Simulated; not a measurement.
# CH₃AlF₂Si: trial inputs and their diagnosis

4 inputs were typed for CH₃AlF₂Si. Each is run as it stands; the log then has to tell whether the result can be used.

Program: an electronic-structure code, Gaussian basis. Level of theory: the settings change from run to run. These are calculated values, not measurements.

**1. The geometry**

The structure was relaxed beforehand with PBE0-D4 in a triple-zeta def2 set.

SMILES `F[Si]1(F)[CH2][AlH]1`, 8 atoms, charge 0, spin multiplicity 1.

Atoms are counted from 1 here; the program's logs count them from 0.

Bond lengths: F1–Si2 1.597 Å, Si2–F3 1.594 Å, Si2–C4 1.856 Å, Si2–Al5 2.326 Å, C4–Al5 1.982 Å, C4–H6 1.090 Å, C4–H7 1.110 Å, Al5–H8 1.583 Å. Angles: F1–Si2–F3 105.2°, F1–Si2–C4 113.0°, F1–Si2–Al5 117.6°, F3–Si2–C4 118.1°, F3–Si2–Al5 135.7°, C4–Si2–Al5 55.2°, Si2–C4–Al5 74.5°, Si2–C4–H6 128.6°, Si2–C4–H7 104.0°, Al5–C4–H6 135.5°, Al5–C4–H7 97.9°, H6–C4–H7 109.0°, Si2–Al5–C4 50.3°, Si2–Al5–H8 168.5°, C4–Al5–H8 140.6°.

Coordinates:

```mol
CH3AlF2Si
  3D, bonds by distance, orders not assigned

  8  8  0  0  0  0  0  0  0  0999 V2000
    0.5125   -1.2798    1.9129 F   0  0
    0.6208   -0.8798    0.3702 Si  0  0
    2.0731   -1.3539   -0.0842 F   0  0
    0.1330    0.8809    0.0418 C   0  0
   -1.3303   -0.2227   -0.7131 Al  0  0
    0.1933    1.7390    0.7109 H   0  0
    0.6455    1.1285   -0.9112 H   0  0
   -2.7558   -0.0693   -1.3832 H   0  0
  1  2  8  0
  2  3  8  0
  2  4  8  0
  4  5  8  0
  4  6  8  0
  4  7  8  0
  5  8  8  0
  2  5  8  0
M  END
```

**2. Try 1**

The input, in.yaml:

```yaml
crystal:
  periodic: [false, false, false]
  atoms:
    - {symbol: F, position_ang: [0.512466, -1.279793, 1.912870]}
    - {symbol: Si, position_ang: [0.620811, -0.879828, 0.370246]}
    - {symbol: F, position_ang: [2.073067, -1.353945, -0.084150]}
    - {symbol: C, position_ang: [0.132956, 0.880935, 0.041775]}
    - {symbol: Al, position_ang: [-1.330260, -0.222712, -0.713060]}
    - {symbol: H, position_ang: [0.193347, 1.738971, 0.710892]}
    - {symbol: H, position_ang: [0.645489, 1.128480, -0.911157]}
    - {symbol: H, position_ang: [-2.755776, -0.069307, -1.383216]}
basis:
  gaussian: {orbitals: aug-pcseg-2}
magnetization: {spin_polarized: true, initial_magnetization: 0}
hamiltonian: {xc: {name: LC-wPBE}}
accuracy: high
```

On the command line:

```console
> dft run in.yaml --threads 2 --pin off --events-out ev --progress --plain --max-ram 4352MiB
```

Output:

```text
Functional definition: LC-wPBE
  name "LC-wPBE"
  cite "Vydrov & Scuseria, J. Chem. Phys. 125, 234109 (2006) doi:10.1063/1.2409292"
  cite "Heyd & Scuseria, J. Chem. Phys. 120, 7274 (2004) doi:10.1063/1.1668634"
  cite "Ernzerhof & Perdew, J. Chem. Phys. 109, 3313 (1998) doi:10.1063/1.476928"
  cite "Perdew, Burke & Ernzerhof, Phys. Rev. Lett. 77, 3865 (1996) doi:10.1103/PhysRevLett.77.3865"
  parent pbe
  parameter omega = 0.4/bohr
  exchange = pbe_x_sr(omega) + exact_x_lr(omega)
  correlation = pbe_c
4767 factors; integrals over basis functions are off by at most 3.4e-9 eV
1228 factors; integrals over basis functions are off by at most 2.2e-9 eV
Error: with its mean field the run needs 5.10 GiB of memory, and 4.25 GiB are given
refused for memory
```

Wall time 55 s (2 threads of Intel Xeon at 2.50GHz, shared host); peak memory 2.3 GiB.

**Diagnosis.** Its message: «with its mean field the run needs 5.10 GiB of memory, and 4.25 GiB are given» The job doesn't fit into the memory allowed. It asks for 5.10 GiB, and 4.25 GiB are there. 

**3. Try 2**

The input, in.yaml:

```yaml
crystal:
  periodic: [false, false, false]
  atoms:
    - {symbol: F, position_ang: [1.127425, -2.815544, 4.208314]}
    - {symbol: Si, position_ang: [1.365785, -1.935623, 0.814541]}
    - {symbol: F, position_ang: [4.560748, -2.978678, -0.185129]}
    - {symbol: C, position_ang: [0.292504, 1.938056, 0.091904]}
    - {symbol: Al, position_ang: [-2.926573, -0.489967, -1.568732]}
    - {symbol: H, position_ang: [0.425363, 3.825736, 1.563963]}
    - {symbol: H, position_ang: [1.420075, 2.482657, -2.004546]}
    - {symbol: H, position_ang: [-6.062706, -0.152475, -3.043074]}
basis:
  gaussian: {orbitals: x2c-TZVPPall}
magnetization: {spin_polarized: true, initial_magnetization: 2}
hamiltonian: {xc: {name: rPW86-PBE}, dispersion: d4}
accuracy: high
output: {forces: true}
```

Same command.

Output:

```text
Functional definition: rPW86-PBE
  name "rPW86-PBE"
  cite "Murray, Lee & Langreth, J. Chem. Theory Comput. 5, 2754 (2009) doi:10.1021/ct900365q"
  cite "Perdew, Burke & Ernzerhof, Phys. Rev. Lett. 77, 3865 (1996) doi:10.1103/PhysRevLett.77.3865"
  parent pbe
  exchange = rpw86_x
  correlation = pbe_c
3016 factors; integrals over basis functions are off by at most 7.7e-8 eV
mean field evaluation 1: about -21013.5779 eV, gradient 6.2e1 eV
mean field evaluation 2: about -20208.0018 eV, gradient 1.9e2 eV
mean field evaluation 4: about -21020.6130 eV, gradient 3.8e1 eV
mean field evaluation 8: about -21020.6073 eV, gradient 3.8e1 eV
mean field evaluation 16: about -21035.6270 eV, gradient 5.1e-1 eV
mean field evaluation 32: about -21012.0826 eV, gradient 6.6e1 eV
Error: SIGTERM received: run cancelled behind 60 evaluations of the mean field
```

It took 92 s on 2 threads of Intel Xeon at 2.50GHz, shared host.

Diagnosis: The run hit its time limit. The geometry is stretched to more than twice its size. The shortest distance is 2.40 Å (C4–H6), against 1.09 Å in the relaxed molecule. It also asks for charge 0 and multiplicity 3, another species or state than the molecule above. To mend it, use the relaxed coordinates, and set charge and spin to those of the species named.

**4. Try 3**

The input, in.yaml:

```yaml
crystal:
  periodic: [false, false, false]
  atoms:
    - {symbol: F, position_ang: [0.512466, -1.279793, 1.912870]}
    - {symbol: Si, position_ang: [0.620811, -0.879828, 0.370246]}
    - {symbol: F, position_ang: [2.073067, -1.353945, -0.084150]}
    - {symbol: C, position_ang: [0.132956, 0.880935, 0.041775]}
    - {symbol: Al, position_ang: [-1.330260, -0.222712, -0.713060]}
    - {symbol: H, position_ang: [0.193347, 1.738971, 0.710892]}
    - {symbol: H, position_ang: [0.645489, 1.128480, -0.911157]}
    - {symbol: H, position_ang: [-2.755776, -0.069307, -1.383216]}
basis:
  gaussian: {orbitals: def2-TZVPP}
hamiltonian: {xc: {name: HF}, dispersion: rvv10}
```

Same command.

Output:

```text
Error: inconsistent input (hamiltonian.dispersion, hamiltonian.xc): `dispersion: rvv10` has no transferable b for PBE exchange — Sabatini et al. (2013) fitted b=6.3 to rPW86, and the PBE refits of Peng & Perdew (2017) are task-dependent (b=6.6 S22 / b=10.0 layered). Use `xc: {exchange: rpw86, correlation: pbe}` for the original rVV10 or `xc: r2scan` for the r²SCAN+rVV10 pairing
```

Run time: 0.05 s. Hardware: 2 threads of Intel Xeon at 2.50GHz, shared host.

Diagnosis: Refused before any calculation. The dispersion term doesn't go with the functional. Cure: leave the dispersion key out, or pick one that has parameters for this functional.

**5. Try 4**

The input, in.yaml:

```yaml
crystal:
  periodic: [true, true, true]
  atoms:
    - {symbol: F, position_ang: [0.512466, -1.279793, 1.912870]}
    - {symbol: Si, position_ang: [0.620811, -0.879828, 0.370246]}
    - {symbol: F, position_ang: [2.073067, -1.353945, -0.084150]}
    - {symbol: C, position_ang: [0.132956, 0.880935, 0.041775]}
    - {symbol: Al, position_ang: [-1.330260, -0.222712, -0.713060]}
    - {symbol: H, position_ang: [0.193347, 1.738971, 0.710892]}
    - {symbol: H, position_ang: [0.645489, 1.128480, -0.911157]}
    - {symbol: H, position_ang: [-2.755776, -0.069307, -1.383216]}
basis:
  gaussian: {orbitals: "6-31++G**", nuclear_model: gaussian}
hamiltonian: {xc: {name: B97M-V}}
output: {forces: true}
```

Launched as before.

Output:

```text
Error: YAML parse error: error: line 2 column 3: crystal: missing field `lattice` (a structure is typed as `lattice` and `atoms`, a molecule's as `atoms` in Å alone, or read from a run's directory, `checkpoint`)
 --> <input>:2:3
  |
1 | crystal:
2 |   periodic: [true, true, true]
  |   ^ crystal: missing field `lattice` (a structure is typed as `lattice` and `atoms`, a molecule's as `atoms` in Å alone, or read from a run's directory, `checkpoint`)
3 |   atoms:
4 |     - {symbol: F, position_ang: [0.512466, -1.279793, 1.912870]}
  |
```

Run time: 0.05 s. Hardware: 2 threads of Intel Xeon at 2.50GHz, shared host.

**Diagnosis.** The program refused the input. The molecule is marked periodic without a cell. Cure: set periodic to false, or give a lattice.

**6. Summary**

```
try                   level    ended                                                  cause    time
  1     LC-wPBE/aug-pcseg-2  refused            the job doesn't fit into the memory allowed    55 s
  2  rPW86-PBE/x2c-TZVPPall  timeout  the geometry is stretched to more than twice its size    92 s
  3           HF/def2-TZVPP  refused     the dispersion term doesn't go with the functional  0.05 s
  4        B97M-V/6-31++G**  refused         the molecule is marked periodic without a cell  0.05 s
```

**Reading.** 3 refused, 1 timeout.
